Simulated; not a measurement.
# C₃H₆BF₃O: a spread of methods and bases

How do the results and run time of C₃H₆BF₃O respond when the settings are drawn wide?

Computed with an electronic-structure code, Gaussian basis. Level: the settings change from run to run.

### Step 1. The relaxed structure

An earlier PBE0-D4 in a triple-zeta def2 set relaxation fixed the geometry.

SMILES `CC(C)=[O+][B-](F)(F)F`, 14 atoms, charge 0, spin multiplicity 1.

Atoms are counted from 1 here; the program's logs count them from 0.

Bond lengths: C1–C2 1.484 Å, C1–H9 1.091 Å, C1–H10 1.094 Å, C1–H11 1.088 Å, C2–C3 1.483 Å, C2–O4 1.231 Å, C3–H12 1.095 Å, C3–H13 1.087 Å, C3–H14 1.094 Å, O4–B5 1.664 Å, B5–F6 1.347 Å, B5–F7 1.365 Å, B5–F8 1.365 Å. Angles: C2–C1–H9 109.7°, C2–C1–H10 108.0°, C2–C1–H11 111.7°, H9–C1–H10 106.1°, H9–C1–H11 111.3°, H10–C1–H11 109.9°, C1–C2–C3 119.1°, C1–C2–O4 122.8°, C3–C2–O4 118.1°, C2–C3–H12 108.8°, C2–C3–H13 111.3°, C2–C3–H14 109.4°, H12–C3–H13 110.3°, H12–C3–H14 106.4°, H13–C3–H14 110.7°, C2–O4–B5 125.2°, O4–B5–F6 102.3°, O4–B5–F7 103.9° and more.

As a file:

```xyz
14
charge 0, multiplicity 1
C    -0.46770   -1.11136   -0.55975
C     0.38143   -0.19773    0.24467
C     1.55157   -0.75208    0.96851
O     0.16319    1.01091    0.33429
B    -1.09133    1.81725   -0.40449
F    -0.86043    3.09583   -0.04961
F    -0.92266    1.54246   -1.73112
F    -2.20961    1.25524    0.14086
H    -1.51997   -0.92903   -0.33548
H    -0.33435   -0.85523   -1.61518
H    -0.20374   -2.15386   -0.39525
H     1.19791   -1.48447    1.70111
H     2.11688    0.03342    1.46420
H     2.18591   -1.30047    0.26604
```

### Step 2. PBE/cc-pVTZ-DK

Set apart from the defaults: D3(BJ) with three-body dispersion.

The input, in.yaml:

```yaml
crystal:
  periodic: [false, false, false]
  atoms:
    - {symbol: C, position_ang: [-0.467698, -1.111356, -0.559754]}
    - {symbol: C, position_ang: [0.381428, -0.197732, 0.244671]}
    - {symbol: C, position_ang: [1.551568, -0.752077, 0.968506]}
    - {symbol: O, position_ang: [0.163193, 1.010911, 0.334291]}
    - {symbol: B, position_ang: [-1.091335, 1.817253, -0.404494]}
    - {symbol: F, position_ang: [-0.860428, 3.095832, -0.049606]}
    - {symbol: F, position_ang: [-0.922665, 1.542465, -1.731122]}
    - {symbol: F, position_ang: [-2.209611, 1.255243, 0.140864]}
    - {symbol: H, position_ang: [-1.519974, -0.929029, -0.335483]}
    - {symbol: H, position_ang: [-0.334345, -0.855232, -1.615177]}
    - {symbol: H, position_ang: [-0.203737, -2.153859, -0.395251]}
    - {symbol: H, position_ang: [1.197906, -1.484473, 1.701113]}
    - {symbol: H, position_ang: [2.116883, 0.033421, 1.464205]}
    - {symbol: H, position_ang: [2.185914, -1.300466, 0.266038]}
basis:
  gaussian: {orbitals: cc-pVTZ-DK}
hamiltonian: {xc: {name: PBE}, dispersion: d3bjatm}
```

Command:

```
dft run in.yaml --threads 4 --pin off --events-out ev --progress --plain --max-ram 11315MiB
```

Log:

```text
Functional definition: PBE
  name "PBE"
  cite "Perdew, Burke & Ernzerhof, Phys. Rev. Lett. 77, 3865 (1996) doi:10.1103/PhysRevLett.77.3865"
  parent pbe
  parameter kappa = 0.804
  parameter beta = 0.06672455060314922
  exchange = pbe_x(kappa = kappa, mu = beta*pi^2/3)
  correlation = pbe_c(beta = beta)
1673 factors; their error is unknown
mean field evaluation 1: about -14074.7608 eV, gradient 8.8e1 eV
mean field evaluation 2: about -14060.4531 eV, gradient 1.2e2 eV
mean field evaluation 4: about -14088.1367 eV, gradient 1.2e1 eV
mean field evaluation 8: about -14088.3849 eV, gradient 2.1e-1 eV
mean field evaluation 16: about -14088.3261 eV, gradient 1.0e-4 eV
mean field -14088.32606378 eV, -517.7364334335 hartree, gradient 6.2e-5 eV, S^2 0.000000; 0 other end points of the search recorded, 0 dependent functions left out
reference -14088.32610805 eV, -517.7364350605 hartree; 32, 32 occupied and 292, 292 virtual orbitals, 1673 factors
Total energy: -14088.60327401 eV, -517.7466207217 hartree
Relativity: scalar
```

It took 2.3 s on 4 threads of Intel Xeon 6975P-C, shared host.

### Step 3. LC-wPBE/def2-TZVPD

Options: coordinates scaled by 1.05, relativity set to none.

The input, in.yaml:

```yaml
crystal:
  periodic: [false, false, false]
  atoms:
    - {symbol: C, position_ang: [-0.491083, -1.166924, -0.587742]}
    - {symbol: C, position_ang: [0.400499, -0.207619, 0.256905]}
    - {symbol: C, position_ang: [1.629146, -0.789681, 1.016931]}
    - {symbol: O, position_ang: [0.171353, 1.061456, 0.351006]}
    - {symbol: B, position_ang: [-1.145902, 1.908116, -0.424719]}
    - {symbol: F, position_ang: [-0.903449, 3.250624, -0.052087]}
    - {symbol: F, position_ang: [-0.968798, 1.619589, -1.817678]}
    - {symbol: F, position_ang: [-2.320091, 1.318005, 0.147907]}
    - {symbol: H, position_ang: [-1.595972, -0.975481, -0.352257]}
    - {symbol: H, position_ang: [-0.351063, -0.897993, -1.695936]}
    - {symbol: H, position_ang: [-0.213924, -2.261552, -0.415013]}
    - {symbol: H, position_ang: [1.257802, -1.558697, 1.786168]}
    - {symbol: H, position_ang: [2.222727, 0.035092, 1.537416]}
    - {symbol: H, position_ang: [2.295209, -1.365490, 0.279339]}
basis:
  gaussian: {orbitals: def2-TZVPD}
hamiltonian: {xc: {name: LC-wPBE}, pseudopotentials: {relativity: none}}
output: {forces: true}
```

The command is unchanged.

Log, shortened:

```text
Functional definition: LC-wPBE
  name "LC-wPBE"
  cite "Vydrov & Scuseria, J. Chem. Phys. 125, 234109 (2006) doi:10.1063/1.2409292"
  cite "Heyd & Scuseria, J. Chem. Phys. 120, 7274 (2004) doi:10.1063/1.1668634"
  cite "Ernzerhof & Perdew, J. Chem. Phys. 109, 3313 (1998) doi:10.1063/1.476928"
  cite "Perdew, Burke & Ernzerhof, Phys. Rev. Lett. 77, 3865 (1996) doi:10.1103/PhysRevLett.77.3865"
  parent pbe
[...]
1768 factors; their error is unknown
753 factors; integrals over basis functions are off by at most 4.0e-5 eV
[...]
mean field -14085.24143999 eV, -517.6230756001 hartree, gradient 8.3e-5 eV, S^2 0.000000; 0 other end points of the search recorded, 0 dependent functions left out
[...]
reference -14085.24144000 eV, -517.6230756006 hartree; 32, 32 occupied and 330, 330 virtual orbitals, 1768 factors
Total energy: -14085.24144000 eV, -517.6230756006 hartree
[...]
Atom 4 at    -1.145902     1.908116    -0.424719 Å, force    -0.535377     0.353658    -0.320531 eV/Å
Atom 5 at    -0.903449     3.250624    -0.052087 Å, force    -0.393328    -2.507521    -0.654783 eV/Å
Atom 6 at    -0.968798     1.619589    -1.817678 Å, force    -0.269950     0.440787     2.426691 eV/Å
Atom 7 at    -2.320091     1.318005     0.147907 Å, force     2.066319     0.963840    -0.975928 eV/Å
Atom 8 at    -1.595972    -0.975481    -0.352257 Å, force     1.658337    -0.227257    -0.264335 eV/Å
Atom 9 at    -0.351063    -0.897993    -1.695936 Å, force    -0.134986    -0.340527     1.658839 eV/Å
Atom 10 at    -0.213924    -2.261552    -0.415013 Å, force    -0.345225     1.653648    -0.180454 eV/Å
Atom 11 at     1.257802    -1.558697     1.786168 Å, force     0.458894     1.177825    -1.142702 eV/Å
Atom 12 at     2.222727     0.035092     1.537416 Å, force    -0.935872    -1.181293    -0.806812 eV/Å
Atom 13 at     2.295209    -1.365490     0.279339 Å, force    -1.030676     0.905321     1.014863 eV/Å
Dipole moment:     0.823864    -1.408877     0.294502 e Å
```

Wall time 6 s (4 threads of Intel Xeon 6975P-C, shared host); peak memory 1.2 GiB.

Largest force 3.808 eV/Å, dipole 7.97 D.

### Step 4. B2GP-PLYP/6-31G

Set apart from the defaults: density fitting with def2-universal-jkfit, high accuracy.

The input, in.yaml:

```yaml
crystal:
  periodic: [false, false, false]
  atoms:
    - {symbol: C, position_ang: [-0.467698, -1.111356, -0.559754]}
    - {symbol: C, position_ang: [0.381428, -0.197732, 0.244671]}
    - {symbol: C, position_ang: [1.551568, -0.752077, 0.968506]}
    - {symbol: O, position_ang: [0.163193, 1.010911, 0.334291]}
    - {symbol: B, position_ang: [-1.091335, 1.817253, -0.404494]}
    - {symbol: F, position_ang: [-0.860428, 3.095832, -0.049606]}
    - {symbol: F, position_ang: [-0.922665, 1.542465, -1.731122]}
    - {symbol: F, position_ang: [-2.209611, 1.255243, 0.140864]}
    - {symbol: H, position_ang: [-1.519974, -0.929029, -0.335483]}
    - {symbol: H, position_ang: [-0.334345, -0.855232, -1.615177]}
    - {symbol: H, position_ang: [-0.203737, -2.153859, -0.395251]}
    - {symbol: H, position_ang: [1.197906, -1.484473, 1.701113]}
    - {symbol: H, position_ang: [2.116883, 0.033421, 1.464205]}
    - {symbol: H, position_ang: [2.185914, -1.300466, 0.266038]}
basis:
  gaussian: {orbitals: 6-31G, fitting: {mean_field: def2-universal-jkfit}}
hamiltonian: {xc: {name: B2GP-PLYP}}
accuracy: high
output: {forces: true}
```

Same command.

Log, shortened:

```text
Functional definition: B2GP-PLYP
  name "B2GP-PLYP"
  cite "Karton, Tarnopolsky, Lamère, Schatz & Martin, J. Phys. Chem. A 112, 12868 (2008) doi:10.1021/jp801805p"
  cite "Becke, Phys. Rev. A 38, 3098 (1988) doi:10.1103/PhysRevA.38.3098"
  cite "Lee, Yang & Parr, Phys. Rev. B 37, 785 (1988) doi:10.1103/PhysRevB.37.785"
[...]
716 factors; integrals over basis functions are off by at most 4.1e-2 eV
[...]
mean field -14054.99341499 eV, -516.5114811843 hartree, gradient 5.9e-8 eV, S^2 0.000000; 0 other end points of the search recorded, 0 dependent functions left out
8 core orbitals not correlated: weight in the atoms' cores, before any rotation towards them, 1.000 or more for the frozen orbitals, at most 0.000 for the correlated occupied ones
reference -14054.99343278 eV, -516.5114818380 hartree; 24, 24 occupied and 52, 52 virtual orbitals, 716 factors
[...]
Atom 4 at    -1.091335     1.817253    -0.404494 Å, force     0.490536     0.021554     0.347804 eV/Å
Atom 5 at    -0.860428     3.095832    -0.049606 Å, force     0.323586     1.760117     0.489969 eV/Å
Atom 6 at    -0.922665     1.542465    -1.731122 Å, force     0.274058    -0.461812    -1.717156 eV/Å
Atom 7 at    -2.209611     1.255243     0.140864 Å, force    -1.432537    -0.836778     0.727220 eV/Å
Atom 8 at    -1.519974    -0.929029    -0.335483 Å, force    -0.030171    -0.089878     0.012689 eV/Å
Atom 9 at    -0.334345    -0.855232    -1.615177 Å, force    -0.041487    -0.069914    -0.061772 eV/Å
Atom 10 at    -0.203737    -2.153859    -0.395251 Å, force    -0.037611     0.012740     0.003835 eV/Å
Atom 11 at     1.197906    -1.484473     1.701113 Å, force     0.049718     0.001645     0.089358 eV/Å
Atom 12 at     2.116883     0.033421     1.464205 Å, force     0.006032     0.010774    -0.000534 eV/Å
Atom 13 at     2.185914    -1.300466     0.266038 Å, force     0.095308     0.021633     0.012693 eV/Å
Dipole moment:     0.778953    -1.378444     0.265299 e Å
```

It took 4.3 s on 4 threads of Intel Xeon 6975P-C, shared host.

Largest force 2.394 eV/Å, dipole 7.71 D.

### Step 5. B97/def2-TZVP

Set apart from the defaults: charge +1, multiplicity 2, restricted open-shell orbitals, finite nuclei.

Changes to in.yaml since step 4:

```diff
@@ -18,5 +18,6 @@
 basis:
-  gaussian: {orbitals: 6-31G, fitting: {mean_field: def2-universal-jkfit}}
-hamiltonian: {xc: {name: B2GP-PLYP}}
-accuracy: high
+  gaussian: {orbitals: def2-TZVP, nuclear_model: gaussian}
+total_charge: 1
+magnetization: {spin_polarized: false, initial_magnetization: 1}
+hamiltonian: {xc: {name: B97}}
 output: {forces: true}
```

Same command.

Log, shortened:

```text
Functional definition: B97
  name "B97"
  cite "Becke, J. Chem. Phys. 107, 8554 (1997) doi:10.1063/1.475007"
[...]
      + integral(e_c_pw_opposite_spin*poly(b97_u_opposite, cos0, cos1, cos2))
1592 factors; their error is unknown
[...]
mean field -14078.00054147 eV, -517.3569774874 hartree, gradient 2.6e-6 eV, S^2 0.750000; 18 other end points of the search recorded, 0 dependent functions left out
[...]
reference -14078.00057033 eV, -517.3569785482 hartree; 32, 31 occupied and 252, 253 virtual orbitals, 1592 factors
Total energy: -14078.00057033 eV, -517.3569785482 hartree
Atom 0 at    -0.467698    -1.111356    -0.559754 Å, force    -0.435982    -0.883755    -0.354417 eV/Å
Atom 1 at     0.381428    -0.197732     0.244671 Å, force    -0.163442     0.616466    -0.028972 eV/Å
Atom 2 at     1.551568    -0.752077     0.968506 Å, force     1.081681    -0.041627     0.734105 eV/Å
[...]
Atom 4 at    -1.091335     1.817253    -0.404494 Å, force    -2.426912     3.272295    -1.044509 eV/Å
Atom 5 at    -0.860428     3.095832    -0.049606 Å, force     0.203891    -0.722275    -0.029653 eV/Å
Atom 6 at    -0.922665     1.542465    -1.731122 Å, force     0.531875    -0.468279     0.462318 eV/Å
Atom 7 at    -2.209611     1.255243     0.140864 Å, force     0.727787    -0.462472     0.211159 eV/Å
Atom 8 at    -1.519974    -0.929029    -0.335483 Å, force    -0.155764     0.156782     0.226410 eV/Å
Atom 9 at    -0.334345    -0.855232    -1.615177 Å, force     0.229297     0.225319    -0.194699 eV/Å
Atom 10 at    -0.203737    -2.153859    -0.395251 Å, force     0.100850     0.032317     0.080470 eV/Å
Atom 11 at     1.197906    -1.484473     1.701113 Å, force    -0.285240    -0.044465     0.045161 eV/Å
Atom 12 at     2.116883     0.033421     1.464205 Å, force     0.023936     0.062727     0.028187 eV/Å
Atom 13 at     2.185914    -1.300466     0.266038 Å, force    -0.076974     0.001471    -0.281901 eV/Å
Dipole moment:     1.084314    -1.762910     0.402366 e Å
```

Run time: 65 s. Hardware: 4 threads of Intel Xeon 6975P-C, shared host; peak memory 1.8 GiB.

Largest force 4.206 eV/Å.

### Step 6. wB97X-V/def2-TZVP

Changes to in.yaml since step 5:

```diff
@@ -18,6 +18,4 @@
 basis:
-  gaussian: {orbitals: def2-TZVP, nuclear_model: gaussian}
-total_charge: 1
-magnetization: {spin_polarized: false, initial_magnetization: 1}
-hamiltonian: {xc: {name: B97}}
+  gaussian: {orbitals: def2-TZVP}
+hamiltonian: {xc: {name: wB97X-V}}
 output: {forces: true}
```

Launched as before.

Log, shortened:

```text
Functional definition: wB97X-V
  name "wB97X-V"
  cite "Mardirossian & Head-Gordon, Phys. Chem. Chem. Phys. 16, 9904 (2014) doi:10.1039/C3CP54374A"
  cite "Becke, J. Chem. Phys. 107, 8554 (1997) doi:10.1063/1.475007"
  cite "Vydrov & Van Voorhis, J. Chem. Phys. 133, 244103 (2010) doi:10.1063/1.3521275"
[...]
      + integral(e_c_pw_opposite_spin*poly(b97_u_opposite, cos0, cos1)) + vv10(b, c)
1592 factors; their error is unknown
397 factors; integrals over basis functions are off by at most 7.8e-6 eV
[...]
mean field -14089.88333421 eV, -517.7936620664 hartree, gradient 1.5e-5 eV, S^2 0.000000; 0 other end points of the search recorded, 0 dependent functions left out
[...]
reference -14089.88333183 eV, -517.7936619789 hartree; 32, 32 occupied and 252, 252 virtual orbitals, 1592 factors
Total energy: -14089.88333183 eV, -517.7936619789 hartree
[...]
Atom 4 at    -1.091335     1.817253    -0.404494 Å, force     0.057257    -0.030497     0.040517 eV/Å
Atom 5 at    -0.860428     3.095832    -0.049606 Å, force     0.050911     0.310564     0.081846 eV/Å
Atom 6 at    -0.922665     1.542465    -1.731122 Å, force     0.040283    -0.072663    -0.293413 eV/Å
Atom 7 at    -2.209611     1.255243     0.140864 Å, force    -0.245985    -0.127759     0.121764 eV/Å
Atom 8 at    -1.519974    -0.929029    -0.335483 Å, force    -0.026956    -0.011924     0.021170 eV/Å
Atom 9 at    -0.334345    -0.855232    -1.615177 Å, force     0.020826    -0.001361    -0.023740 eV/Å
Atom 10 at    -0.203737    -2.153859    -0.395251 Å, force     0.018033    -0.053524     0.020675 eV/Å
Atom 11 at     1.197906    -1.484473     1.701113 Å, force    -0.023759    -0.008998     0.028021 eV/Å
Atom 12 at     2.116883     0.033421     1.464205 Å, force     0.023795     0.041373     0.020003 eV/Å
Atom 13 at     2.185914    -1.300466     0.266038 Å, force     0.020983    -0.001921    -0.034307 eV/Å
Dipole moment:     0.774959    -1.315480     0.278176 e Å
```

It took 8 s on 4 threads of Intel Xeon 6975P-C, shared host; peak memory 1.2 GiB.

Largest force 0.325 eV/Å, dipole 7.45 D.

### Step 7. B97/STO-3G

This run has multiplicity 3, the search for lower states set to light.

Changes to in.yaml since step 6:

```diff
@@ -18,4 +18,6 @@
 basis:
-  gaussian: {orbitals: def2-TZVP}
-hamiltonian: {xc: {name: wB97X-V}}
+  gaussian: {orbitals: STO-3G}
+magnetization: {spin_polarized: true, initial_magnetization: 2}
+hamiltonian: {xc: {name: B97}}
+scf: {lower_state_search: light}
 output: {forces: true}
```

Same command.

Log, shortened:

```text
Functional definition: B97
  name "B97"
  cite "Becke, J. Chem. Phys. 107, 8554 (1997) doi:10.1063/1.475007"
[...]
      + integral(e_c_pw_opposite_spin*poly(b97_u_opposite, cos0, cos1, cos2))
664 factors; integrals over basis functions are off by at most 4.8e-5 eV
[...]
mean field -13886.70059633 eV, -510.3268341712 hartree, gradient 1.4e-6 eV, S^2 2.004269; 6 other end points of the search recorded, 0 dependent functions left out
[...]
reference -13886.70061142 eV, -510.3268347258 hartree; 33, 31 occupied and 13, 15 virtual orbitals, 664 factors
Total energy: -13886.70061142 eV, -510.3268347258 hartree
Atom 0 at    -0.467698    -1.111356    -0.559754 Å, force    -0.710031    -0.224065    -1.031738 eV/Å
Atom 1 at     0.381428    -0.197732     0.244671 Å, force     1.815989   -10.018062    -0.495304 eV/Å
[...]
Atom 4 at    -1.091335     1.817253    -0.404494 Å, force    -0.881722     1.738625    -0.337930 eV/Å
Atom 5 at    -0.860428     3.095832    -0.049606 Å, force     0.180378     0.760328     0.242767 eV/Å
Atom 6 at    -0.922665     1.542465    -1.731122 Å, force     0.507187    -0.543761    -0.737060 eV/Å
Atom 7 at    -2.209611     1.255243     0.140864 Å, force    -0.425242    -0.798883     0.584109 eV/Å
Atom 8 at    -1.519974    -0.929029    -0.335483 Å, force    -0.723393    -0.188901     0.195201 eV/Å
Atom 9 at    -0.334345    -0.855232    -1.615177 Å, force    -0.045701    -0.244644    -0.777751 eV/Å
Atom 10 at    -0.203737    -2.153859    -0.395251 Å, force     0.075519    -0.447335     0.131308 eV/Å
Atom 11 at     1.197906    -1.484473     1.701113 Å, force     0.086009    -0.293357     0.617121 eV/Å
Atom 12 at     2.116883     0.033421     1.464205 Å, force     0.424277     0.314135     0.309043 eV/Å
Atom 13 at     2.185914    -1.300466     0.266038 Å, force     0.597650    -0.135292    -0.226864 eV/Å
Dipole moment:     0.234053    -0.450604     0.073819 e Å
```

Run time: 4.1 s. Hardware: 4 threads of Intel Xeon 6975P-C, shared host.

Largest force 11.072 eV/Å, dipole 2.46 D, ⟨S²⟩ 2.004.

### Step 8. r2SCAN/6-31G*

Options: charge +1, multiplicity 2, atoms shaken by 0.03 Å, density fitting with cc-pVTZ-jkfit.

The input, in.yaml:

```yaml
crystal:
  periodic: [false, false, false]
  atoms:
    - {symbol: C, position_ang: [-0.526876, -1.151256, -0.573843]}
    - {symbol: C, position_ang: [0.417417, -0.189337, 0.214753]}
    - {symbol: C, position_ang: [1.490359, -0.743593, 0.934472]}
    - {symbol: O, position_ang: [0.230957, 1.018278, 0.364485]}
    - {symbol: B, position_ang: [-1.085075, 1.819308, -0.440730]}
    - {symbol: F, position_ang: [-0.871354, 3.103619, -0.054395]}
    - {symbol: F, position_ang: [-0.906961, 1.546319, -1.717160]}
    - {symbol: F, position_ang: [-2.270186, 1.244896, 0.118913]}
    - {symbol: H, position_ang: [-1.501010, -0.916786, -0.355498]}
    - {symbol: H, position_ang: [-0.326892, -0.797497, -1.594758]}
    - {symbol: H, position_ang: [-0.186154, -2.129195, -0.402036]}
    - {symbol: H, position_ang: [1.189433, -1.439439, 1.714370]}
    - {symbol: H, position_ang: [2.137242, -0.018256, 1.444659]}
    - {symbol: H, position_ang: [2.198204, -1.268707, 0.239678]}
basis:
  gaussian: {orbitals: "6-31G*", fitting: {mean_field: cc-pVTZ-jkfit}}
total_charge: 1
magnetization: {spin_polarized: true, initial_magnetization: 1}
hamiltonian: {xc: {name: r2SCAN}}
output: {forces: true}
```

The command is unchanged.

Log, shortened:

```text
Functional definition: r2SCAN
  name "r2SCAN"
  cite "Furness, Kaplan, Ning, Perdew & Sun, J. Phys. Chem. Lett. 11, 8208 (2020) doi:10.1021/acs.jpclett.0c02405"
  cite "Furness, Kaplan, Ning, Perdew & Sun, J. Phys. Chem. Lett. 11, 9248 (2020) doi:10.1021/acs.jpclett.0c03077"
  parent r2scan
[...]
812 factors; integrals over basis functions are off by at most 1.3e-1 eV
[...]
mean field -14069.59196207 eV, -517.0479678943 hartree, gradient 1.9e-5 eV, S^2 0.754288; 8 other end points of the search recorded, 0 dependent functions left out
[...]
reference -14069.59196928 eV, -517.0479681592 hartree; 32, 31 occupied and 100, 101 virtual orbitals, 812 factors
Total energy: -14069.59196928 eV, -517.0479681592 hartree
Atom 0 at    -0.526876    -1.151256    -0.573843 Å, force     3.186694     2.154913    -0.683968 eV/Å
[...]
Atom 4 at    -1.085075     1.819308    -0.440730 Å, force    -2.962832     2.156828     0.979307 eV/Å
Atom 5 at    -0.871354     3.103619    -0.054395 Å, force     0.094867    -0.843115    -0.005581 eV/Å
Atom 6 at    -0.906961     1.546319    -1.717160 Å, force     0.617917    -0.682950    -0.766586 eV/Å
Atom 7 at    -2.270186     1.244896     0.118913 Å, force     2.213227     0.288271    -0.343987 eV/Å
Atom 8 at    -1.501010    -0.916786    -0.355498 Å, force    -2.748370     0.385642     0.810450 eV/Å
Atom 9 at    -0.326892    -0.797497    -1.594758 Å, force    -0.043092    -0.245007    -0.372949 eV/Å
Atom 10 at    -0.186154    -2.129195    -0.402036 Å, force     0.192115    -1.517126     0.212878 eV/Å
Atom 11 at     1.189433    -1.439439     1.714370 Å, force    -0.521635    -0.534108    -0.060511 eV/Å
Atom 12 at     2.137242    -0.018256     1.444659 Å, force    -0.377929     0.349418    -0.125009 eV/Å
Atom 13 at     2.198204    -1.268707     0.239678 Å, force    -0.707736    -0.093307     0.203805 eV/Å
Dipole moment:     0.963522    -1.473135     0.299990 e Å
```

Wall time 10 s (4 threads of Intel Xeon 6975P-C, shared host).

Largest force 4.575 eV/Å, ⟨S²⟩ 0.754.

(Part 1 of 2 ends here.)
